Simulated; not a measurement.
# C₄H₁₀O₂Si: a spread of methods and bases

Aim: run C₄H₁₀O₂Si under a spread of inputs, and see what each costs and gives.

Method: the settings change from run to run; program: unnamed code, Gaussian basis.

### 1 The molecule

The geometry comes from an earlier relaxation with PBE0-D4 in a triple-zeta def2 set; it is a stationary point, not always the lowest conformer.

SMILES `CC(C)(C)O[Si]O`, 17 atoms, charge 0, spin multiplicity 1.

Atoms are counted from 1 here; the program's logs count them from 0.

Bond lengths: C1–C2 1.522 Å, C1–H8 1.092 Å, C1–H9 1.093 Å, C1–H10 1.093 Å, C2–C3 1.520 Å, C2–C4 1.521 Å, C2–O5 1.429 Å, C3–H11 1.092 Å, C3–H12 1.092 Å, C3–H13 1.092 Å, C4–H14 1.092 Å, C4–H15 1.092 Å, C4–H16 1.092 Å, O5–Si6 1.653 Å, Si6–O7 1.648 Å, O7–H17 0.964 Å. Angles: C2–C1–H8 109.9°, C2–C1–H9 111.2°, C2–C1–H10 111.2°, H8–C1–H9 108.2°, H8–C1–H10 108.2°, H9–C1–H10 108.1°, C1–C2–C3 110.4°, C1–C2–C4 110.4°, C1–C2–O5 111.6°, C3–C2–C4 110.7°, C3–C2–O5 106.8°, C4–C2–O5 106.8°, C2–C3–H11 110.2°, C2–C3–H12 110.7°, C2–C3–H13 110.4°, H11–C3–H12 108.6°, H11–C3–H13 108.4°, H12–C3–H13 108.4° and more.

### 2 wB97X/def2-SVP

Options: multiplicity 3, atoms shaken by 0.15 Å, high accuracy.

Input file in.yaml:

```yaml
crystal:
  periodic: [false, false, false]
  atoms:
    - {symbol: C, position_ang: [1.283441, 1.053219, 0.172194]}
    - {symbol: C, position_ang: [-0.100043, -0.073607, 0.106467]}
    - {symbol: C, position_ang: [1.041828, -1.276678, -0.694719]}
    - {symbol: C, position_ang: [-0.614567, -0.444997, 1.510996]}
    - {symbol: O, position_ang: [-0.906829, 0.287504, -0.706893]}
    - {symbol: Si, position_ang: [-1.019034, 1.766951, -1.397385]}
    - {symbol: O, position_ang: [-2.434568, 1.173288, -2.556233]}
    - {symbol: H, position_ang: [1.962450, 0.546058, 1.012415]}
    - {symbol: H, position_ang: [1.732445, 1.092970, -0.518071]}
    - {symbol: H, position_ang: [0.488180, 1.861103, 0.760884]}
    - {symbol: H, position_ang: [-0.076928, -2.314521, -0.360366]}
    - {symbol: H, position_ang: [1.471208, -1.864159, 0.583755]}
    - {symbol: H, position_ang: [1.358460, -1.381470, -1.335746]}
    - {symbol: H, position_ang: [-1.114398, -1.030361, 1.372451]}
    - {symbol: H, position_ang: [0.379907, -0.861362, 2.066746]}
    - {symbol: H, position_ang: [-1.237062, 0.655064, 1.670949]}
    - {symbol: H, position_ang: [-2.913354, 0.541864, -2.380658]}
basis:
  gaussian: {orbitals: def2-SVP}
magnetization: {spin_polarized: true, initial_magnetization: 2}
hamiltonian: {xc: {name: wB97X}}
accuracy: high
output: {forces: true}
```

Command:

```bash
> dft run in.yaml --threads 2 --pin off --events-out ev --progress --plain --max-ram 32768MiB --backend cpu
```

The log of the run (excerpt; [...] marks lines left out):

```text
Functional definition: wB97X
  name "wB97X"
  cite "Chai & Head-Gordon, J. Chem. Phys. 128, 084106 (2008) doi:10.1063/1.2834918"
  cite "Becke, J. Chem. Phys. 107, 8554 (1997) doi:10.1063/1.475007"
[...]
  # The coefficients of nought are those of the uniform gas.
[...]
      + exact_x_lr(omega)
[...]
      + integral(e_c_pw_opposite_spin*poly(b97_u_opposite, 1, cos1, cos2, cos3, cos4))
3702 factors; integrals over basis functions are off by at most 9.2e-9 eV
564 factors; integrals over basis functions are off by at most 2.5e-9 eV
[...]
mean field -16248.45735839 eV, -597.1197943208 hartree, gradient 9.6e-8 eV, S^2 2.016181; 2 other end points of the search recorded, 0 dependent functions left out
[...]
reference -16248.45735511 eV, -597.1197942005 hartree; 33, 31 occupied and 119, 121 virtual orbitals, 3702 factors
Total energy: -16248.45735511 eV, -597.1197942005 hartree
Atom 0 at     1.283441     1.053219     0.172194 Å, force   -15.161430    -2.970338    23.943929 eV/Å
Atom 1 at    -0.100043    -0.073607     0.106467 Å, force    11.544846    -2.929194     2.840531 eV/Å
Atom 2 at     1.041828    -1.276678    -0.694719 Å, force   -24.803356     0.976131    47.646072 eV/Å
Atom 3 at    -0.614567    -0.444997     1.510996 Å, force    20.241417    23.515585     3.447286 eV/Å
Atom 4 at    -0.906829     0.287504    -0.706893 Å, force    -5.295877     0.561725    -3.548910 eV/Å
Atom 5 at    -1.019034     1.766951    -1.397385 Å, force    -4.230826     1.094198    -3.867293 eV/Å
Atom 6 at    -2.434568     1.173288    -2.556233 Å, force    10.704110    12.977627    -2.173488 eV/Å
Atom 7 at     1.962450     0.546058     1.012415 Å, force    -1.296032     1.572704    -1.566519 eV/Å
Atom 8 at     1.732445     1.092970    -0.518071 Å, force    11.096234     1.990711   -18.941586 eV/Å
Atom 9 at     0.488180     1.861103     0.760884 Å, force     2.879545    -0.994559    -2.240417 eV/Å
Atom 10 at    -0.076928    -2.314521    -0.360366 Å, force     3.222624     2.449717    -2.087204 eV/Å
Atom 11 at     1.471208    -1.864159     0.583755 Å, force    -0.105838     2.025415    -4.699727 eV/Å
Atom 12 at     1.358460    -1.381470    -1.335746 Å, force    19.165112    -5.848023   -38.557633 eV/Å
Atom 13 at    -1.114398    -1.030361     1.372451 Å, force   -19.173248   -21.852498    -4.386092 eV/Å
Atom 14 at     0.379907    -0.861362     2.066746 Å, force    -2.821981     1.648387    -0.392351 eV/Å
Atom 15 at    -1.237062     0.655064     1.670949 Å, force     1.959042    -3.283601     0.799402 eV/Å
Atom 16 at    -2.913354     0.541864    -2.380658 Å, force    -7.924341   -10.933987     3.784001 eV/Å
Dipole moment:     0.457104    -0.246898     0.689045 e Å
```

It took 1.7 min on 2 threads of AMD EPYC 7R13, shared host; peak memory 2 GiB.

Largest force 53.724 eV/Å, dipole 4.14 D, ⟨S²⟩ 2.016.

### 3 B2GP-PLYP/cc-pVDZ

Input file in.yaml:

```yaml
crystal:
  periodic: [false, false, false]
  atoms:
    - {symbol: C, position_ang: [1.232995, 0.975811, 0.382623]}
    - {symbol: C, position_ang: [0.181190, -0.107908, 0.195404]}
    - {symbol: C, position_ang: [0.819236, -1.380561, -0.338600]}
    - {symbol: C, position_ang: [-0.541180, -0.378983, 1.505603]}
    - {symbol: O, position_ang: [-0.814696, 0.283481, -0.751602]}
    - {symbol: Si, position_ang: [-1.010457, 1.661003, -1.644669]}
    - {symbol: O, position_ang: [-2.393277, 1.253673, -2.442760]}
    - {symbol: H, position_ang: [1.978648, 0.648414, 1.110466]}
    - {symbol: H, position_ang: [1.746919, 1.193935, -0.556796]}
    - {symbol: H, position_ang: [0.784320, 1.902760, 0.748224]}
    - {symbol: H, position_ang: [0.056917, -2.144753, -0.501254]}
    - {symbol: H, position_ang: [1.556886, -1.768907, 0.367237]}
    - {symbol: H, position_ang: [1.320079, -1.185458, -1.289359]}
    - {symbol: H, position_ang: [-1.315672, -1.134275, 1.359731]}
    - {symbol: H, position_ang: [0.157036, -0.738036, 2.265021]}
    - {symbol: H, position_ang: [-1.014638, 0.533198, 1.875217]}
    - {symbol: H, position_ang: [-2.763203, 0.386202, -2.244187]}
basis:
  gaussian: {orbitals: cc-pVDZ}
hamiltonian: {xc: {name: B2GP-PLYP}}
```

The command is unchanged.

The log of the run (excerpt; [...] marks lines left out):

```text
Functional definition: B2GP-PLYP
  name "B2GP-PLYP"
  cite "Karton, Tarnopolsky, Lamère, Schatz & Martin, J. Phys. Chem. A 112, 12868 (2008) doi:10.1021/jp801805p"
  cite "Becke, Phys. Rev. A 38, 3098 (1988) doi:10.1103/PhysRevA.38.3098"
  cite "Lee, Yang & Parr, Phys. Rev. B 37, 785 (1988) doi:10.1103/PhysRevB.37.785"
[...]
1393 factors; integrals over basis functions are off by at most 1.2e-3 eV
[...]
mean field -16257.80730046 eV, -597.4633983543 hartree, gradient 4.4e-6 eV, S^2 0.000000; 0 other end points of the search recorded, 0 dependent functions left out
11 core orbitals not correlated: weight in the atoms' cores, before any rotation towards them, 1.000 or more for the frozen orbitals, at most 0.000 for the correlated occupied ones
reference -16257.80743257 eV, -597.4634032092 hartree; 21, 21 occupied and 120, 120 virtual orbitals, 1393 factors
second order -32.48748427 eV of doubles, -0.00000000 eV of singles
Total energy: -16269.50292690 eV, -597.8932046985 hartree
```

It took 6 s on 2 threads of AMD EPYC 7R13, shared host.

### 4 RPBE/def2-TZVPD

This run has charge +1, multiplicity 2, D4 dispersion.

Edit in.yaml of step 3 so:

```diff
@@ -21,3 +21,5 @@
 basis:
-  gaussian: {orbitals: cc-pVDZ}
-hamiltonian: {xc: {name: B2GP-PLYP}}
+  gaussian: {orbitals: def2-TZVPD}
+total_charge: 1
+magnetization: {spin_polarized: true, initial_magnetization: 1}
+hamiltonian: {xc: {name: RPBE}, dispersion: d4}
```

Command:

```bash
> dft run in.yaml --threads 2 --pin off --events-out ev --progress --plain --max-ram 32768MiB --backend cuda --devices 0, --max-vram 18GiB
```

The log of the run:

```text
Functional definition: RPBE
  name "RPBE"
  cite "Hammer, Hansen & Nørskov, Phys. Rev. B 59, 7413 (1999) doi:10.1103/PhysRevB.59.7413"
  cite "Perdew, Burke & Ernzerhof, Phys. Rev. Lett. 77, 3865 (1996) doi:10.1103/PhysRevLett.77.3865"
  parameter kappa = 0.804
  parameter beta = 0.06672455060314922
  exchange = rpbe_x(kappa = kappa, mu = beta*pi^2/3)
  correlation = pbe_c(beta = beta)
1849 factors; their error is unknown
mean field evaluation 1: about -16239.3669 eV, gradient 9.7e1 eV
mean field evaluation 2: about -15896.4328 eV, gradient 2.6e2 eV
mean field evaluation 4: about -16261.9590 eV, gradient 6.4e1 eV
mean field evaluation 8: about -16278.9688 eV, gradient 9.4e-1 eV
mean field evaluation 16: about -16278.8935 eV, gradient 9.8e-3 eV
mean field evaluation 32: about -16278.5642 eV, gradient 1.9e0 eV
mean field -16278.89351239 eV, -598.2383023500 hartree, gradient 4.5e-5 eV, S^2 0.754242; 4 other end points of the search recorded, 0 dependent functions left out
reference -16278.89357357 eV, -598.2383045982 hartree; 32, 31 occupied and 329, 330 virtual orbitals, 1849 factors
Total energy: -16280.25725464 eV, -598.2884189532 hartree
```

It took 18 s on 1 × H100 (card shared with other runs) with 2 threads of AMD EPYC 7R13, shared host; peak host memory 0.94 GiB.

⟨S²⟩ 0.754.

### 5 CAM-B3LYP/6-31G*

Options: a grid of angular degree 47, a point charge of 1.00 e beside it, D3(BJ) dispersion.

Edit in.yaml of step 4 so:

```diff
@@ -21,5 +21,3 @@
 basis:
-  gaussian: {orbitals: def2-TZVPD}
-total_charge: 1
-magnetization: {spin_polarized: true, initial_magnetization: 1}
-hamiltonian: {xc: {name: RPBE}, dispersion: d4}
+  gaussian: {orbitals: "6-31G*", final_grid: {core_spheres: 20, valence_spheres: 16, degree: 47}, point_charges: [{charge: 1.00, position_ang: [5.447, 0.689, 0.228]}]}
+hamiltonian: {xc: {name: CAM-B3LYP}, dispersion: d3bj}
```

Command:

```bash
> dft run in.yaml --threads 2 --pin off --events-out ev --progress --plain --max-ram 32768MiB --backend cpu
```

The log of the run (excerpt; [...] marks lines left out):

```text
Functional definition: CAM-B3LYP
  name "CAM-B3LYP"
  cite "Yanai, Tew & Handy, Chem. Phys. Lett. 393, 51 (2004) doi:10.1016/j.cplett.2004.06.011"
  cite "Iikura, Tsuneda, Yanai & Hirao, J. Chem. Phys. 115, 3540 (2001) doi:10.1063/1.1383587"
  cite "Becke, Phys. Rev. A 38, 3098 (1988) doi:10.1103/PhysRevA.38.3098"
  cite "Lee, Yang & Parr, Phys. Rev. B 37, 785 (1988) doi:10.1103/PhysRevB.37.785"
  cite "Vosko, Wilk & Nusair, Can. J. Phys. 58, 1200 (1980) doi:10.1139/p80-159"
[...]
  # Exact exchange under (alpha + beta erf(omega r))/r, Becke's under what is left of 1/r.
[...]
1313 factors; integrals over basis functions are off by at most 8.4e-4 eV
443 factors; integrals over basis functions are off by at most 6.1e-6 eV
[...]
mean field -16280.19620653 eV, -598.2861754766 hartree, gradient 4.1e-5 eV, S^2 0.000000; 0 other end points of the search recorded, 0 dependent functions left out
reference -16280.19633385 eV, -598.2861801557 hartree; 32, 32 occupied and 97, 97 virtual orbitals, 1313 factors
Total energy: -16280.53555539 eV, -598.2986463174 hartree
```

Wall time 5.5 s (2 threads of AMD EPYC 7R13, shared host).

### 6 B2GP-PLYP/ANO-RCC-VTZP

Options: coordinates scaled by 1.12, a grid of angular degree 47.

Input file in.yaml:

```yaml
crystal:
  periodic: [false, false, false]
  atoms:
    - {symbol: C, position_ang: [1.380954, 1.092909, 0.428538]}
    - {symbol: C, position_ang: [0.202933, -0.120857, 0.218853]}
    - {symbol: C, position_ang: [0.917544, -1.546228, -0.379232]}
    - {symbol: C, position_ang: [-0.606122, -0.424461, 1.686276]}
    - {symbol: O, position_ang: [-0.912460, 0.317499, -0.841794]}
    - {symbol: Si, position_ang: [-1.131711, 1.860324, -1.842029]}
    - {symbol: O, position_ang: [-2.680471, 1.404114, -2.735891]}
    - {symbol: H, position_ang: [2.216086, 0.726223, 1.243722]}
    - {symbol: H, position_ang: [1.956549, 1.337207, -0.623612]}
    - {symbol: H, position_ang: [0.878438, 2.131091, 0.838011]}
    - {symbol: H, position_ang: [0.063747, -2.402123, -0.561405]}
    - {symbol: H, position_ang: [1.743712, -1.981175, 0.411306]}
    - {symbol: H, position_ang: [1.478488, -1.327713, -1.444083]}
    - {symbol: H, position_ang: [-1.473553, -1.270388, 1.522898]}
    - {symbol: H, position_ang: [0.175880, -0.826600, 2.536823]}
    - {symbol: H, position_ang: [-1.136395, 0.597182, 2.100243]}
    - {symbol: H, position_ang: [-3.094787, 0.432547, -2.513490]}
basis:
  gaussian: {orbitals: ANO-RCC-VTZP, final_grid: {core_spheres: 20, valence_spheres: 16, degree: 47}}
hamiltonian: {xc: {name: B2GP-PLYP}}
```

Command:

```bash
> dft run in.yaml --threads 2 --pin off --events-out ev --progress --plain --max-ram 32768MiB --backend cuda --devices 0, --max-vram 18GiB
```

The log of the run (excerpt; [...] marks lines left out):

```text
Functional definition: B2GP-PLYP
  name "B2GP-PLYP"
  cite "Karton, Tarnopolsky, Lamère, Schatz & Martin, J. Phys. Chem. A 112, 12868 (2008) doi:10.1021/jp801805p"
  cite "Becke, Phys. Rev. A 38, 3098 (1988) doi:10.1103/PhysRevA.38.3098"
  cite "Lee, Yang & Parr, Phys. Rev. B 37, 785 (1988) doi:10.1103/PhysRevB.37.785"
[...]
2058 factors; integrals over basis functions are off by at most 1.0e-3 eV
[...]
mean field -16277.41426573 eV, -598.1839410380 hartree, gradient 2.6e-6 eV, S^2 0.000000; 0 other end points of the search recorded, 0 dependent functions left out
11 core orbitals not correlated: weight in the atoms' cores, before any rotation towards them, 1.000 or more for the frozen orbitals, at most 0.000 for the correlated occupied ones
reference -16277.41445020 eV, -598.1839478170 hartree; 21, 21 occupied and 322, 322 virtual orbitals, 2058 factors
second order -42.22874536 eV of doubles, -0.00000000 eV of singles
Total energy: -16292.61679853 eV, -598.7426238136 hartree
Relativity: scalar
```

Wall time 16 s (1 × H100 (card shared with other runs) with 2 threads of AMD EPYC 7R13, shared host); peak host memory 2 GiB.

### 7 CAM-B3LYP/cc-pVTZ

Options: charge +1, multiplicity 2, D3(BJ) dispersion, the search for lower states set to off.

Input file in.yaml:

```yaml
crystal:
  periodic: [false, false, false]
  atoms:
    - {symbol: C, position_ang: [1.232995, 0.975811, 0.382623]}
    - {symbol: C, position_ang: [0.181190, -0.107908, 0.195404]}
    - {symbol: C, position_ang: [0.819236, -1.380561, -0.338600]}
    - {symbol: C, position_ang: [-0.541180, -0.378983, 1.505603]}
    - {symbol: O, position_ang: [-0.814696, 0.283481, -0.751602]}
    - {symbol: Si, position_ang: [-1.010457, 1.661003, -1.644669]}
    - {symbol: O, position_ang: [-2.393277, 1.253673, -2.442760]}
    - {symbol: H, position_ang: [1.978648, 0.648414, 1.110466]}
    - {symbol: H, position_ang: [1.746919, 1.193935, -0.556796]}
    - {symbol: H, position_ang: [0.784320, 1.902760, 0.748224]}
    - {symbol: H, position_ang: [0.056917, -2.144753, -0.501254]}
    - {symbol: H, position_ang: [1.556886, -1.768907, 0.367237]}
    - {symbol: H, position_ang: [1.320079, -1.185458, -1.289359]}
    - {symbol: H, position_ang: [-1.315672, -1.134275, 1.359731]}
    - {symbol: H, position_ang: [0.157036, -0.738036, 2.265021]}
    - {symbol: H, position_ang: [-1.014638, 0.533198, 1.875217]}
    - {symbol: H, position_ang: [-2.763203, 0.386202, -2.244187]}
basis:
  gaussian: {orbitals: cc-pVTZ}
total_charge: 1
magnetization: {spin_polarized: true, initial_magnetization: 1}
hamiltonian: {xc: {name: CAM-B3LYP}, dispersion: d3bj}
scf: {lower_state_search: off}
output: {forces: true}
```

Same command.

The log of the run (excerpt; [...] marks lines left out):

```text
Functional definition: CAM-B3LYP
  name "CAM-B3LYP"
  cite "Yanai, Tew & Handy, Chem. Phys. Lett. 393, 51 (2004) doi:10.1016/j.cplett.2004.06.011"
  cite "Iikura, Tsuneda, Yanai & Hirao, J. Chem. Phys. 115, 3540 (2001) doi:10.1063/1.1383587"
  cite "Becke, Phys. Rev. A 38, 3098 (1988) doi:10.1103/PhysRevA.38.3098"
  cite "Lee, Yang & Parr, Phys. Rev. B 37, 785 (1988) doi:10.1103/PhysRevB.37.785"
  cite "Vosko, Wilk & Nusair, Can. J. Phys. 58, 1200 (1980) doi:10.1139/p80-159"
[...]
  # Exact exchange under (alpha + beta erf(omega r))/r, Becke's under what is left of 1/r.
[...]
1874 factors; their error is unknown
483 factors; integrals over basis functions are off by at most 1.2e-5 eV
[...]
mean field -16275.71476530 eV, -598.1214855491 hartree, gradient 5.2e-6 eV, S^2 0.756664; 0 other end points of the search recorded, 0 dependent functions left out
[...]
Atom 9 at     0.784320     1.902760     0.748224 Å, force    -0.053274    -0.040328     0.118220 eV/Å
Atom 10 at     0.056917    -2.144753    -0.501254 Å, force     0.115017     0.053964     0.042773 eV/Å
Atom 11 at     1.556886    -1.768907     0.367237 Å, force    -0.146073     0.118353    -0.083085 eV/Å
Atom 12 at     1.320079    -1.185458    -1.289359 Å, force     0.008670    -0.072378     0.078892 eV/Å
Atom 13 at    -1.315672    -1.134275     1.359731 Å, force     0.104994     0.061534     0.056303 eV/Å
Atom 14 at     0.157036    -0.738036     2.265021 Å, force    -0.074696     0.065717    -0.179686 eV/Å
Atom 15 at    -1.014638     0.533198     1.875217 Å, force     0.035596    -0.091831     0.042722 eV/Å
Atom 16 at    -2.763203     0.386202    -2.244187 Å, force    -0.061322    -0.152772     0.037885 eV/Å
Dipole moment:    -0.013605     0.455391    -0.257584 e Å
Checks for a lower state left out: stability, starts, cluster_reference, orbital_swaps, neighbouring_geometries, increment
```

Wall time 13 s (1 × H100 (card shared with other runs) with 2 threads of AMD EPYC 7R13, shared host); peak host memory 0.97 GiB.

Largest force 3.628 eV/Å, ⟨S²⟩ 0.757.

### 8 BLYP/ANO-RCC-VTZP

This run has D3(BJ) dispersion.

Edit in.yaml of step 7 so:

```diff
@@ -21,7 +21,3 @@
 basis:
-  gaussian: {orbitals: cc-pVTZ}
-total_charge: 1
-magnetization: {spin_polarized: true, initial_magnetization: 1}
-hamiltonian: {xc: {name: CAM-B3LYP}, dispersion: d3bj}
-scf: {lower_state_search: off}
-output: {forces: true}
+  gaussian: {orbitals: ANO-RCC-VTZP}
+hamiltonian: {xc: {name: BLYP}, dispersion: d3bj}
```

Same command.

The log of the run:

```text
Functional definition: BLYP
  name "BLYP"
  cite "Becke, Phys. Rev. A 38, 3098 (1988) doi:10.1103/PhysRevA.38.3098"
  cite "Lee, Yang & Parr, Phys. Rev. B 37, 785 (1988) doi:10.1103/PhysRevB.37.785"
  parameter beta = 0.0042
  parameter a = 0.04918
  parameter b = 0.132
  parameter c = 0.2533
  parameter d = 0.349
  exchange = b88_x(beta = beta)
  correlation = lyp_c(a = a, b = b, c = c, d = d)
2199 factors; their error is unknown
mean field evaluation 1: about -16278.0017 eV, gradient 1.2e2 eV
mean field evaluation 2: about -16137.8893 eV, gradient 2.6e2 eV
mean field evaluation 4: about -16305.3746 eV, gradient 3.1e1 eV
mean field evaluation 8: about -16307.0161 eV, gradient 3.8e-1 eV
mean field evaluation 16: about -16306.9351 eV, gradient 2.8e-3 eV
mean field -16306.93508438 eV, -599.2688111135 hartree, gradient 3.1e-5 eV, S^2 0.000000; 0 other end points of the search recorded, 0 dependent functions left out
reference -16306.93557488 eV, -599.2688291390 hartree; 32, 32 occupied and 322, 322 virtual orbitals, 2199 factors
Total energy: -16307.82223226 eV, -599.3014131966 hartree
Relativity: scalar
```

Wall time 14 s (1 × H100 (card shared with other runs) with 2 threads of AMD EPYC 7R13, shared host); peak host memory 1.1 GiB.

[end of part 1 of 2]
